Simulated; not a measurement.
**BN: stress in a strained cell**

Aim: deform BN (equal xx and yy strain of +1 %) and compute stress, forces and field gradients with LAPW, PAW and all-electron datasets made for the crystal.

Computed with an electronic-structure code (DFT PBEsol, scalar-relativistic, unless a step's input says otherwise).

**Experimental background.**

Q: Is the gap direct or indirect, and at what energy does it appear?

A: In bulk crystals it is indirect. Photoluminescence at 8 K from crystals grown at high pressure and temperature shows phonon-assisted lines at 5.76, 5.79, 5.86 and 5.89 eV, which the authors take as proof of an indirect gap [3]. Reflectance of a bulk crystal at 10 K has a maximum at 6.1 eV, assigned to direct excitons [6]. A film laid down on sapphire by pulsed laser deposition absorbs most strongly near 214 nm at room temperature, and a Tauc plot was read as a direct gap of about 5.95 eV [8]. That reading is doubtful as a band gap, since the Tauc construction assumes band-to-band absorption without excitonic effects and the edge here is strongly excitonic. An exciton lies below the quasiparticle gap of its own kind, direct or indirect, by its binding energy, some tenths of an eV, and the phonon-assisted lines lie lower still by the energy of the emitted phonon.

Q: How wide are the valence bands?

A: Angle-resolved photoemission at 25 K, on a bulk-like flake exfoliated onto Nb-doped TiO₂, gives 6.8 eV for the π band and 19.4 eV for the π and σ bands together [5].

Q: What are the zone-centre phonon frequencies?

A: The high-frequency in-plane E₂g Raman mode lies at 1366.6 ± 0.2 cm⁻¹ as a mean over six bulk crystals [1], and at 1365.46 ± 0.04 cm⁻¹ in a floating-zone crystal of natural isotopic composition at 295 K [2]. The difference of 1.1 cm⁻¹ exceeds both stated errors and may come from spectrometer calibration. The interlayer shear mode of the same floating-zone crystal is at 51.78 ± 0.09 cm⁻¹ [2]. The infrared-active in-plane E₁u TO mode, fitted to room-temperature reflectance of three epitaxial films on sapphire between 8 and 60 nm thick, falls between 1367.15 and 1368.66 cm⁻¹ [7]; strain may contribute to this spread.

Q: How strongly do the layers bind?

A: Force microscopy on small mesas in ambient air at room temperature gives a cohesion energy of 0.326 ± 0.026 J/m² when the layers are pulled apart and 0.372 ± 0.015 J/m² when they are sheared [4]. The authors suggest that a little friction raises the shear result [4]. The first value is therefore the better one to set beside a calculated interlayer binding energy.

Q: What does pressure do?

A: Earlier work quoted in [3] found that the absorption edge moves down by 36 ± 1 meV/GPa up to 2.3 GPa. Other earlier measurements, also quoted there, show the high- and low-frequency E₂g modes rising by about 4 and 5 cm⁻¹/GPa between 0 and 11 GPa, and place the change to wurtzite BN near 13 GPa [3]. That pressure probably marks a kinetic onset on compression, so it is not a test of the enthalpy crossing between the two phases.

Sources

[1] "Raman Signature and Phonon Dispersion of Atomically Thin Boron Nitride" (2020, arXiv:2008.01656)
[2] "Growth of hexagonal BN crystals by traveling-solvent floating zone" (2024, arXiv:2412.17195)
[3] "Spontaneous emission of color centers at 4eV in hexagonal boron nitride under hydrostatic pressure" (2019, arXiv:1905.07985)
[4] "Direct measurements of interfacial adhesion in 2D materials and van der Waals heterostructures in ambient air" (2020, doi:10.1038/s41467-020-19411-7)
[5] "Electronic Structure of Exfoliated and Epitaxial Hexagonal Boron Nitride" (2018, arXiv:1807.11252)
[6] "Direct band-gap crossover in epitaxial monolayer boron nitride" (2019, doi:10.1038/s41467-019-10610-5)
[7] "Temperature induced giant shift of phonon energy in epitaxial boron nitride layers" (2022, arXiv:2204.12905)
[8] "Unidirectional domain growth of hexagonal boron nitride thin films" (2022, arXiv:2208.09469)

This is context; the session makes no direct comparison.

## (1) Starting point

The structure is hexagonal, space group P6_3/mmc (No. 194). The conventional cell has a = 2.504 Å, b = 2.504 Å, c = 6.661 Å, α = 90.00°, β = 90.00°, γ = 120.00°. B (site symmetry -6m2) has 3 N at 1.45 Å in its first shell of neighbours. N (site symmetry -6m2) is surrounded by 3 B at 1.45 Å.

Coordinates:

```xyz
4
Lattice="2.5040 0.0000 0.0000 -1.2520 2.1685 0.0000 0.0000 0.0000 6.6612" Properties=species:S:1:pos:R:3 pbc="T T T"
B     0.0000    1.4457    1.6653
B     1.2520    0.7228    4.9959
N     0.0000    1.4457    4.9959
N     1.2520    0.7228    1.6653
```

Atoms are numbered in the order of the input: B1, B2, N3, N4.

## (2) The deformed structure

Space group P6_3/mmc before, P6_3/mmc after.

## (3) Full-potential LAPW

File input.yaml:

```yaml
crystal:
  lattice:
    - [2.5290316213, 0.0, 0.0]
    - [-1.2645158107, 2.1902056311, 0.0]
    - [0.0, 0.0, 6.6612]
  atoms:
    - { symbol: B, position: [0.3333333333, 0.6666666667, 0.25] }
    - { symbol: B, position: [0.6666666667, 0.3333333333, 0.75] }
    - { symbol: "N", position: [0.3333333333, 0.6666666667, 0.75] }
    - { symbol: "N", position: [0.6666666667, 0.3333333333, 0.25] }
kpoints:
  mp_grid: { grid: [11, 11, 4] }
  band_path:
    path:
      - [0.0, 0.0, 0.0]
      - [0.5, 0.0, 0.0]
      - [0.3333333333, 0.3333333333, 0.0]
      - [0.0, 0.0, 0.0]
      - [0.0, 0.0, 0.5]
      - [0.5, 0.0, 0.5]
      - [0.3333333333, 0.3333333333, 0.5]
      - [0.0, 0.0, 0.5]
      - [0.5, 0.0, 0.5]
    npoints: 5
scf:
  occupations: { method: fermi_dirac, width: 0.03 }
hamiltonian:
  xc: pbesol
  pseudopotentials: { kind: all_electron, lapw: { basis_error: 0.0005 } }
output:
  forces: true
  stress: true
  eigenvalues: true
```

Started as:

```
> dft run input.yaml --threads 1 --pin off --max-ram 4096MiB --backend cpu --events-out ev --progress --plain --runs-dir out
```

The program printed (excerpt; [...] marks lines left out):

```text
LAPW: plane waves up to 12.121 Å⁻¹, error target 5.0e-4 eV per atom; small_component_spin mean_spin; B in spheres of 0.691 Å, 5 of its electrons in bands, Dirac shells []; N in spheres of 0.769 Å, 7 of its electrons in bands, Dirac shells []
[...]
Pseudopotentials: kind: all_electron
Pseudopotential: B, LAPW, valence charge 5, Koelling and Harmon's equation, gaussian nucleus
Pseudopotential: N, LAPW, valence charge 7, Koelling and Harmon's equation, gaussian nucleus
Functional definition: PBEsol
[...]
Crystal: 4 atoms, lattice volume = 36.897 Å³
Basis set: ecut = 559.8018889304616 eV, 1117 PW (Γ), exchange–correlation at level 2
Bands: 16, of which v1, the nominal top of the filled ones, is band 12 counted from 1 (11 counted from 0)
Symmetry: 24 space group operations
Space group: P63/mmc (ITA 194), of the structure as read, at distance tolerance 3.3e-5 Å
k-points: 48 of 484
[...]
SCF iter   1: F=—  HF=-4323.702289 eV  |F-HF|=—  |Δ(HF+E_count)|=         —  Δρ=1.48e-1  dr2=7.97e0  ethr=3.32e-2  ⟨swp⟩=2.2  Hψ=5501  notcnv=0
[...]
the basis was enlarged: its passes take 137.0 KiB over the memory plan, 1 of 1 planned eigensolver slots
[...]
SCF iter   7: F=-4320.378014 eV  HF=-4320.378014 eV  |F-HF|=5.80e-10  |Δ(HF+E_count)|=   2.29e-7  Δρ=1.73e-6  dr2=6.40e-10  ethr=8.13e-10  ⟨swp⟩=3.0  Hψ=2010  notcnv=0
[...]
NSCF: frozen V_eff on 41 k-points
SCF converged after 7 iterations
Free energy (F): -4320.378014 eV
[...]
E sigma→0 (E₀):  -4320.378014 eV
Fermi energy:    6.764094 eV
[...]
--- Forces (eV/Å), atoms counted from 1 ---
  atom   1  B      0.00000000    -0.00000000     0.00000000
  atom   2  B     -0.00000000     0.00000000     0.00000000
  atom   3  N      0.00000000    -0.00000000     0.00000000
  atom   4  N     -0.00000000     0.00000000     0.00000000
[...]
--- Stress (GPa, compression-positive) ---
      -10.088096      -0.000000       0.000000
       -0.000000     -10.088096       0.000000
        0.000000       0.000000       0.795699
  P = ⅓ Tr σ = -6.4602 GPa (-64.602 kbar)
--- Band table (eV; the first three rows and the last of 48) ---
  k-point 0: bands = ["-368.3080", "-368.3080", "-166.1228", "-166.1228", "-12.9459", "-12.6467", "-1.4961", "0.6711", "3.2890", "3.2890", "3.3276", "3.3276", "9.6740", "14.6743", "15.8971", "15.8971"]
[...]
```

It took 22 s on 1 thread of Arm Neoverse V2, shared host; peak memory 0.43 GiB.

In short: pressure -6.46 GPa; gap 4.10 eV, indirect from M–K to M.

## (4) Frozen-core PAW

File input.yaml:

```yaml
crystal:
  lattice:
    - [2.5290316213, 0.0, 0.0]
    - [-1.2645158107, 2.1902056311, 0.0]
    - [0.0, 0.0, 6.6612]
  atoms:
    - { symbol: B, position: [0.3333333333, 0.6666666667, 0.25] }
    - { symbol: B, position: [0.6666666667, 0.3333333333, 0.75] }
    - { symbol: "N", position: [0.3333333333, 0.6666666667, 0.75] }
    - { symbol: "N", position: [0.6666666667, 0.3333333333, 0.25] }
kpoints:
  mp_grid: { grid: [11, 11, 4] }
scf:
  occupations: { method: fermi_dirac, width: 0.03 }
hamiltonian:
  xc: pbesol
  pseudopotentials: { kind: paw }
output:
  forces: true
  stress: true
  eigenvalues: true
  efg: { contact_densities: true }
```

Started as:

```
> dft run input.yaml --threads 1 --pin off --max-ram 4096MiB --backend cpu --events-out ev --progress --plain --runs-dir out
```

The program printed (excerpt; [...] marks lines left out):

```text
[...]
Pseudopotentials: kind: paw
Pseudopotential: B, paw, valence charge 3, recommended cutoff 420 eV (normal)
Pseudopotential: N, paw, valence charge 5, recommended cutoff 420 eV (normal)
[... 1 set-up line as earlier in the session ...]
[...]
Crystal: 4 atoms, lattice volume = 36.897 Å³
Basis set: ecut = 420 eV, 713 PW (Γ), exchange–correlation on 36×36×90 points (8 copies of the dense FFT grid, shifted against one another)
Bands: 12, of which v1, the nominal top of the filled ones, is band 8 counted from 1 (7 counted from 0)
[... 2 set-up lines as earlier in the session ...]
k-points: 48 of 484
[...]
SCF iter   1: F=—  HF=-1067.538099 eV  |F-HF|=—  |Δ(HF+E_count)|=         —  Δρ=8.82e-3  dr2=2.55e-2  ethr=1.77e-3  ⟨swp⟩=6.5  Hψ=3546  notcnv=0
[...]
        0.000000     -10.052437       0.000000
        0.000000       0.000000       0.780582
  P = ⅓ Tr σ = -6.4414 GPa (-64.414 kbar)
--- PAW observables at the nuclei: V_zz in 10²¹ V/m², potentials from the cell's mean, atoms counted from 1 ---
  atom   1  B  V_zz =    +2.740383   η = 0.0000   by run symmetry: allowed
            electrostatic potential = -321.702502 V   contact ρ = 482.017672 e/Å³
  atom   2  B  V_zz =    +2.740383   η = 0.0000   by run symmetry: allowed
            electrostatic potential = -321.702502 V   contact ρ = 482.017672 e/Å³
  atom   3  N  V_zz =    -0.404929   η = 0.0000   by run symmetry: allowed
            electrostatic potential = -511.448971 V   contact ρ = 1401.171181 e/Å³
  atom   4  N  V_zz =    -0.404929   η = 0.0000   by run symmetry: allowed
            electrostatic potential = -511.448971 V   contact ρ = 1401.171181 e/Å³
--- Band table (eV; the first three rows and the last of 48) ---
  k-point 0: bands = ["-13.1283", "-12.8289", "-1.6796", "0.4876", "3.1121", "3.1121", "3.1492", "3.1492", "9.4879", "14.4899", "15.7297", "15.7297"]
[...]
```

It took 1.6 s on 1 thread of Arm Neoverse V2, shared host; peak memory 0.3 GiB.

This run gives: pressure -6.44 GPa; gap on the k mesh 4.19 eV; Vzz B1 2.74 (η = 0.00), N3 -0.40 (η = 0.00) (10²¹ V/m²).

## (5) Datasets made for this crystal

Edit input.yaml of step 4 so:

```diff
@@ -16,3 +16,3 @@
   xc: pbesol
-  pseudopotentials: { kind: paw }
+  pseudopotentials: { kind: all_electron, datasets: crystal }
 output:
```

Started as:

```
> dft run input.yaml --threads 1 --pin off --max-ram 4096MiB --backend cpu --events-out ev --progress --plain --runs-dir out
```

The program printed (excerpt; [...] marks lines left out):

```text
[...]
[... 1 set-up line as earlier in the session ...]
Pseudopotential: B, paw, valence charge 5, recommended cutoff 560 eV (normal), Koelling and Harmon's equation, gaussian nucleus
Pseudopotential: N, paw, valence charge 5, recommended cutoff 560 eV (normal), Koelling and Harmon's equation, gaussian nucleus
[... 1 set-up line as earlier in the session ...]
[...]
Crystal: 4 atoms, lattice volume = 36.897 Å³
Basis set: ecut = 560 eV, 1117 PW (Γ), exchange–correlation on 40×40×108 points (8 copies of the dense FFT grid, shifted against one another)
Bands: 12, of which v1, the nominal top of the filled ones, is band 8 counted from 1 (7 counted from 0)
[... 2 set-up lines as earlier in the session ...]
k-points: 48 of 484
[...]
        0.000000       0.000000       0.798438
  P = ⅓ Tr σ = -6.4593 GPa (-64.593 kbar)
  It holds what live shells' own plane waves past their cutoff add
--- PAW observables at the nuclei: V_zz in 10²¹ V/m², potentials from the cell's mean, atoms counted from 1 ---
  atom   1  B  V_zz =    +2.809277   η = 0.0000   by run symmetry: allowed
            electrostatic potential = -320.929926 V   contact ρ = 482.034550 e/Å³
  atom   2  B  V_zz =    +2.809277   η = 0.0000   by run symmetry: allowed
            electrostatic potential = -320.929926 V   contact ρ = 482.034550 e/Å³
  atom   3  N  V_zz =    -0.242213   η = 0.0000   by run symmetry: allowed
            electrostatic potential = -510.630843 V   contact ρ = 1401.413077 e/Å³
  atom   4  N  V_zz =    -0.242213   η = 0.0000   by run symmetry: allowed
            electrostatic potential = -510.630843 V   contact ρ = 1401.413077 e/Å³
--- Band table (eV; the first three rows and the last of 48) ---
  k-point 0: bands = ["-12.9459", "-12.6467", "-1.4960", "0.6711", "3.2891", "3.2891", "3.3276", "3.3276", "9.6742", "14.6745"]
[...]
```

Wall time 5.8 s (1 thread of Arm Neoverse V2, shared host); peak memory 0.48 GiB.

In short: pressure -6.46 GPa; gap on the k mesh 4.18 eV; Vzz B1 2.81 (η = 0.00), N3 -0.24 (η = 0.00) (10²¹ V/m²).

## (6) Stress and forces compared

Stress (GPa, compression positive):

| method | xx | yy | zz | yz | xz | xy |
| --- | --- | --- | --- | --- | --- | --- |
| LAPW | -10.09 | -10.09 | 0.80 | 0.00 | 0.00 | 0.00 |
| PAW | -10.05 | -10.05 | 0.78 | 0.00 | 0.00 | 0.00 |
| crystal datasets | -10.09 | -10.09 | 0.80 | 0.00 | 0.00 | 0.00 |

| method | pressure (GPa) | gap on the k mesh (eV) | Vzz B1 (10²¹ V/m²) | Vzz N3 (10²¹ V/m²) | SCF cycles, by the record's count |
| --- | --- | --- | --- | --- | --- |
| LAPW | -6.46 | 4.18 | – | – | 7 |
| PAW | -6.44 | 4.19 | 2.74 | -0.40 | 6 |
| crystal datasets | -6.46 | 4.18 | 2.81 | -0.24 | 8 |

## (7) What came out

```
                                 quantity                                              value
                                 pressure  LAPW -6.46, PAW -6.44, crystal datasets -6.46 GPa
largest shear or deviatoric stress (LAPW)                                           7.26 GPa
```

In words: The largest part of the stress beyond the pressure is 7.26 GPa in size, in the zz component; the atoms are carried along and not relaxed. No run of the undeformed cell stands beside it, so pressure and stress hold what the given cell had before the change, as far as its symmetry allows. PAW: stress within 0.04 GPa of LAPW. Crystal datasets: stress within 0.01 GPa of LAPW.
